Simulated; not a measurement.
# NaI: a line through an energy map, part 2 of 2

How does the energy of NaI (Pmma, No. 51; 4 atoms in the cell) vary with normal strain along z, at engineering shear strain xz = −20 %?

DFT LDA+D3(BJ), scalar-relativistic, plane waves, PAW. Earlier steps stand in the parts before.

### Step 9. The run at (−20 %, 0.0 %)

Input file input.yaml:

```yaml
crystal:
  lattice:
    - [4.8176344487, 0.0, -0.4817634449]
    - [0.0, 3.8946208906, 0.0]
    - [-0.6113642503, 0.0, 6.1136425034]
  atoms:
    - { symbol: Na, position: [0.25, 0.5, 0.2501463998] }
    - { symbol: Na, position: [0.75, 0.5, 0.7498536002] }
    - { symbol: I, position: [0.25, 0.0, 0.7499991723] }
    - { symbol: I, position: [0.75, 0.0, 0.2500008277] }
basis:
  ecutwfc: 520.0
kpoints:
  mp_grid: { grid: [6, 8, 6] }
hamiltonian:
  xc: lda
  pseudopotentials: { kind: paw }
  dispersion: d3bj
scf:
  occupations: { method: gaussian, width: 0.05 }
output:
  forces: true
  stress: true
  eigenvalues: true
```

Command:

```console
dft run input.yaml --threads 1 --pin off --max-ram 2048MiB --backend cpu --events-out ev --progress --plain --runs-dir out
```

Standard output, shortened:

```text
[...]
SCF converged after 6 iterations
Free energy (F): -17650.217289 eV
[...]
E sigma→0 (E₀):  -17650.217289 eV
Fermi energy:    7.092702 eV
[...]
--- Forces (eV/Å), atoms counted from 1 ---
  atom   1  Na    -0.00021193     0.00000000    -0.00048011
  atom   2  Na     0.00021193     0.00000000     0.00048011
  atom   3  I      0.00075540     0.00000000     0.00003954
  atom   4  I     -0.00075540     0.00000000    -0.00003954
[...]
--- Stress (GPa, compression-positive) ---
        0.844263       0.000000       6.088096
        0.000000      -0.202323       0.000000
        6.088095       0.000000       2.845195
  P = ⅓ Tr σ = 1.1624 GPa (11.624 kbar)
--- Band table (eV; the first three rows and the last of 100) ---
[...]
```

Wall time 44 s (1 thread of Arm Neoverse N1, shared host); peak memory 0.58 GiB.

That is 105 meV/atom from the zero.

### Step 10. Changed: basis.precision f64, eigensolver.kind davidson, preconditioner kerker_dos, ecutwfc left out

Edit input.yaml of step 9 so:

```diff
@@ -11,3 +11,3 @@
 basis:
-  ecutwfc: 520.0
+  precision: f64
 kpoints:
@@ -20,5 +20,7 @@
   occupations: { method: gaussian, width: 0.05 }
+  eigensolver: { kind: davidson }
+  mixing: { preconditioner: kerker_dos }
 output:
   forces: true
+  eigenvalues: true
   stress: true
-  eigenvalues: true
```

Command:

```console
dft run input.yaml --threads 1 --pin off --max-ram 2048MiB --backend cpu --events-out ev --progress --plain --runs-dir out
```

Standard output, shortened:

```text
Warning: the engine holds no damping parameters fitted to this dispersion correction and functional, so the run takes those fitted to pbe (hamiltonian.dispersion, under Limitations)
Warning: RAYON_NUM_THREADS=1 ignored (pool sized by the plan → 1); use --threads N
[...]
[... 4 set-up lines as earlier in the session ...]
[...]
Crystal: 4 atoms, lattice volume = 113.562 Å³
Basis set: ecut = 420 eV, 2255 PW (Γ)
Bands: 32, of which v1, the nominal top of the filled ones, is band 26 counted from 1 (25 counted from 0)
[... 1 set-up line as earlier in the session ...]
Space group: P2/m (ITA 10), of the structure as read, at distance tolerance 4.8e-5 Å
k-points: 100 of 288
[...]
SCF iter   1: F=—  HF=-17650.223089 eV  |F-HF|=—  |Δ(HF+E_count)|=         —  Δρ=6.01e-3  dr2=1.66e-2  ethr=1.77e-3  ⟨swp⟩=11.7  Hψ=14471  notcnv=1
[...]
SCF iter   6: F=-17650.213754 eV  HF=-17650.213754 eV  |F-HF|=6.11e-9  |Δ(HF+E_count)|=   6.56e-8  Δρ=2.99e-6  dr2=8.95e-9  ethr=3.70e-10  ⟨swp⟩=3.0  Hψ=6400  notcnv=0
[...]
SCF converged after 6 iterations
Free energy (F): -17650.213754 eV
[...]
E sigma→0 (E₀):  -17650.213754 eV
Fermi energy:    7.092858 eV
[...]
--- Forces (eV/Å), atoms counted from 1 ---
  atom   1  Na    -0.00021087     0.00000000    -0.00050473
  atom   2  Na     0.00021087     0.00000000     0.00050473
  atom   3  I      0.00073250     0.00000000    -0.00003674
  atom   4  I     -0.00073250     0.00000000     0.00003674
[...]
--- Stress (GPa, compression-positive) ---
        0.844713       0.000000       6.088520
        0.000000      -0.202421       0.000000
        6.088519       0.000000       2.845793
  P = ⅓ Tr σ = 1.1627 GPa (11.627 kbar)
--- Band table (eV; the first three rows and the last of 100) ---
[...]
```

Run time: 47 s. Hardware: 1 thread of Arm Neoverse N1, shared host; peak memory 0.45 GiB.

```
    run     ending  energy change  pressure (GPa)  gap (eV)  force (eV/Å)  cycles  time
 step 9  converged              0             1.2      1.10          0.00       6  44 s
variant  converged  +0.9 meV/atom             1.2      1.10          0.00       6  47 s
```

Changing the arithmetic precision, solver, mixing and cutoff moves the energy by +0.9 meV/atom.

### Step 11. Grid point (−20 %, 3.7 %)

Edit input.yaml of step 9 so:

```diff
@@ -4,3 +4,3 @@
     - [0.0, 3.8946208906, 0.0]
-    - [-0.6113642503, 0.0, 6.1136425034]
+    - [-0.6113642503, 0.0, 6.3380131833]
   atoms:
```

Command:

```console
dft run input.yaml --threads 1 --pin off --max-ram 2048MiB --backend cpu --events-out ev --progress --plain --runs-dir out
```

Standard output, shortened:

```text
Warning: the engine holds no damping parameters fitted to this dispersion correction and functional, so the run takes those fitted to pbe (hamiltonian.dispersion, under Limitations)
Warning: RAYON_NUM_THREADS=1 ignored (pool sized by the plan → 1); use --threads N
[...]
[... 4 set-up lines as earlier in the session ...]
[...]
Crystal: 4 atoms, lattice volume = 117.772 Å³
Basis set: ecut = 520 eV, 3167 PW (Γ)
Bands: 32, of which v1, the nominal top of the filled ones, is band 26 counted from 1 (25 counted from 0)
[... 1 set-up line as earlier in the session ...]
Space group: P2/m (ITA 10), of the structure as read, at distance tolerance 4.9e-5 Å
k-points: 100 of 288
[...]
SCF iter   1: F=—  HF=-17650.296642 eV  |F-HF|=—  |Δ(HF+E_count)|=         —  Δρ=5.90e-3  dr2=1.64e-2  ethr=1.77e-3  ⟨swp⟩=8.2  Hψ=15453  notcnv=0  defer=1
[...]
SCF iter   6: F=-17650.285085 eV  HF=-17650.285085 eV  |F-HF|=2.01e-8  |Δ(HF+E_count)|=   1.32e-7  Δρ=6.51e-6  dr2=5.56e-8  ethr=1.92e-10  ⟨swp⟩=7.0  Hψ=15931  notcnv=0
[...]
SCF converged after 6 iterations
Free energy (F): -17650.285085 eV
[...]
E sigma→0 (E₀):  -17650.285085 eV
Fermi energy:    6.589547 eV
[...]
--- Forces (eV/Å), atoms counted from 1 ---
  atom   1  Na    -0.00016991     0.00000000    -0.00038581
  atom   2  Na     0.00016991     0.00000000     0.00038581
  atom   3  I      0.00073740     0.00000000    -0.00007230
  atom   4  I     -0.00073740     0.00000000     0.00007230
[...]
--- Stress (GPa, compression-positive) ---
       -0.425451       0.000000       4.900099
        0.000000      -0.032297       0.000000
        4.900099       0.000000       1.292658
  P = ⅓ Tr σ = 0.2783 GPa (2.783 kbar)
--- Band table (eV; the first three rows and the last of 100) ---
[...]
```

Wall time 45 s (1 thread of Arm Neoverse N1, shared host); peak memory 0.59 GiB.

On the map this point reads 88 meV/atom.

### Step 12. Grid point (−20 %, 7.3 %)

Edit input.yaml of step 11 so:

```diff
@@ -4,3 +4,3 @@
     - [0.0, 3.8946208906, 0.0]
-    - [-0.6113642503, 0.0, 6.3380131833]
+    - [-0.6113642503, 0.0, 6.5617724989]
   atoms:
```

Command:

```console
dft run input.yaml --threads 1 --pin off --max-ram 2048MiB --backend cpu --events-out ev --progress --plain --runs-dir out
```

Standard output, shortened:

```text
Warning: the engine holds no damping parameters fitted to this dispersion correction and functional, so the run takes those fitted to pbe (hamiltonian.dispersion, under Limitations)
Warning: RAYON_NUM_THREADS=1 ignored (pool sized by the plan → 1); use --threads N
[...]
[... 4 set-up lines as earlier in the session ...]
[...]
Crystal: 4 atoms, lattice volume = 121.971 Å³
Basis set: ecut = 520 eV, 3287 PW (Γ)
Bands: 32, of which v1, the nominal top of the filled ones, is band 26 counted from 1 (25 counted from 0)
[... 1 set-up line as earlier in the session ...]
Space group: P2/m (ITA 10), of the structure as read, at distance tolerance 5.0e-5 Å
k-points: 100 of 288
[...]
SCF iter   1: F=—  HF=-17650.325810 eV  |F-HF|=—  |Δ(HF+E_count)|=         —  Δρ=5.78e-3  dr2=1.70e-2  ethr=1.77e-3  ⟨swp⟩=8.4  Hψ=15651  notcnv=0  defer=1
[...]
SCF iter   6: F=-17650.314563 eV  HF=-17650.314563 eV  |F-HF|=1.85e-8  |Δ(HF+E_count)|=   4.03e-7  Δρ=6.39e-6  dr2=6.12e-8  ethr=1.92e-10  ⟨swp⟩=7.2  Hψ=15696  notcnv=0
[...]
SCF converged after 6 iterations
Free energy (F): -17650.314563 eV
[...]
E sigma→0 (E₀):  -17650.314563 eV
Fermi energy:    6.111923 eV
[...]
--- Forces (eV/Å), atoms counted from 1 ---
  atom   1  Na    -0.00012900     0.00000000    -0.00031850
  atom   2  Na     0.00012900     0.00000000     0.00031850
  atom   3  I      0.00071170     0.00000000    -0.00017121
  atom   4  I     -0.00071170     0.00000000     0.00017121
[...]
--- Stress (GPa, compression-positive) ---
       -1.363235       0.000000       3.960778
        0.000000       0.129614       0.000000
        3.960778       0.000000       0.132268
  P = ⅓ Tr σ = -0.3671 GPa (-3.671 kbar)
--- Band table (eV; the first three rows and the last of 100) ---
[...]
```

It took 48 s on 1 thread of Arm Neoverse N1, shared host; peak memory 0.6 GiB.

On the map this point reads 80 meV/atom.

### Step 13. Point (−20 %, 11.0 %)

Edit input.yaml of step 12 so:

```diff
@@ -4,3 +4,3 @@
     - [0.0, 3.8946208906, 0.0]
-    - [-0.6113642503, 0.0, 6.5617724989]
+    - [-0.6113642503, 0.0, 6.7861431788]
   atoms:
```

Command:

```console
dft run input.yaml --threads 1 --pin off --max-ram 2048MiB --backend cpu --events-out ev --progress --plain --runs-dir out
```

Standard output, shortened:

```text
Warning: the engine holds no damping parameters fitted to this dispersion correction and functional, so the run takes those fitted to pbe (hamiltonian.dispersion, under Limitations)
Warning: RAYON_NUM_THREADS=1 ignored (pool sized by the plan → 1); use --threads N
[...]
[... 4 set-up lines as earlier in the session ...]
[...]
Crystal: 4 atoms, lattice volume = 126.180 Å³
Basis set: ecut = 520 eV, 3411 PW (Γ)
Bands: 32, of which v1, the nominal top of the filled ones, is band 26 counted from 1 (25 counted from 0)
[... 2 set-up lines as earlier in the session ...]
k-points: 100 of 288
[...]
SCF iter   1: F=—  HF=-17650.327154 eV  |F-HF|=—  |Δ(HF+E_count)|=         —  Δρ=5.65e-3  dr2=1.67e-2  ethr=1.77e-3  ⟨swp⟩=8.4  Hψ=15584  notcnv=0  defer=1
[...]
SCF iter   6: F=-17650.315626 eV  HF=-17650.315626 eV  |F-HF|=1.91e-8  |Δ(HF+E_count)|=   6.92e-7  Δρ=6.55e-6  dr2=7.46e-8  ethr=1.92e-10  ⟨swp⟩=7.5  Hψ=16045  notcnv=0
[...]
SCF converged after 6 iterations
Free energy (F): -17650.315626 eV
[...]
E sigma→0 (E₀):  -17650.315626 eV
Fermi energy:    5.668934 eV
[...]
--- Forces (eV/Å), atoms counted from 1 ---
  atom   1  Na    -0.00009369     0.00000000    -0.00027560
  atom   2  Na     0.00009369    -0.00000000     0.00027560
  atom   3  I      0.00068724    -0.00000000    -0.00025497
  atom   4  I     -0.00068724     0.00000000     0.00025497
[...]
--- Stress (GPa, compression-positive) ---
       -2.055656       0.000000       3.214999
        0.000000       0.278474      -0.000000
        3.214999      -0.000000      -0.720182
  P = ⅓ Tr σ = -0.8325 GPa (-8.325 kbar)
--- Band table (eV; the first three rows and the last of 100) ---
[...]
```

Wall time 52 s (1 thread of Arm Neoverse N1, shared host); peak memory 0.61 GiB.

That is 80 meV/atom from the zero.

### Step 14. What came out

The summary covers parts 1 to 2.

| normal strain along z (%) | step | energy (meV/atom) | slope (meV/atom per %) | pressure (GPa) | band gap on the k-mesh (eV) |
| --- | --- | --- | --- | --- | --- |
| −11.0 | 3 | 246 | −21.1 | 6.0 | 0.05 |
| −7.3 | 5 | 180 | −15.1 | 3.9 | 0.29 |
| −3.7 | 8 | 134 | −10.1 | 2.4 | 0.75 |
| 0.0 | 9 | 105 | −6.2 | 1.2 | 1.10 |
| 3.7 | 11 | 88 | −3.2 | 0.3 | 1.31 |
| 7.3 | 12 | 80 | −0.9 | −0.4 | 1.47 |
| 11.0 | 13 | 80 | 0.7 | −0.8 | 1.61 |

Energies count from the relaxed crystal. Slopes come from the forces (and the stress, where the cell changes), not from differences of energies.

```
                                                                                                                           run                                      outcome
    step 4, run with occupations.method tetrahedron_uncorrected, scf.algorithm density_mixing, width left out (against step 3)                                 0.0 meV/atom
                                             step 6, run with hubbard.sites [{species: I, l: p, u_eff: -5.0}] (against step 5)  converged, 9 SCF cycles; not a sound result
step 10, run with basis.precision f64, eigensolver.kind davidson, preconditioner kerker_dos, ecutwfc left out (against step 9)                                +0.9 meV/atom
```

**Reading.** The lowest point computed is at the end of the line, 11.0 %, but the slope there points inward, so the minimum lies between it and the next point. The highest point computed, at −11.0 %, lies 166 meV/atom above the lowest. This is one cut through a surface in two coordinates; the map's lowest point lies off it. Spin-orbit coupling is left out, which matters for the bands of I. Spin polarisation is off in the runs that give these values; a magnetic solution could lie lower.
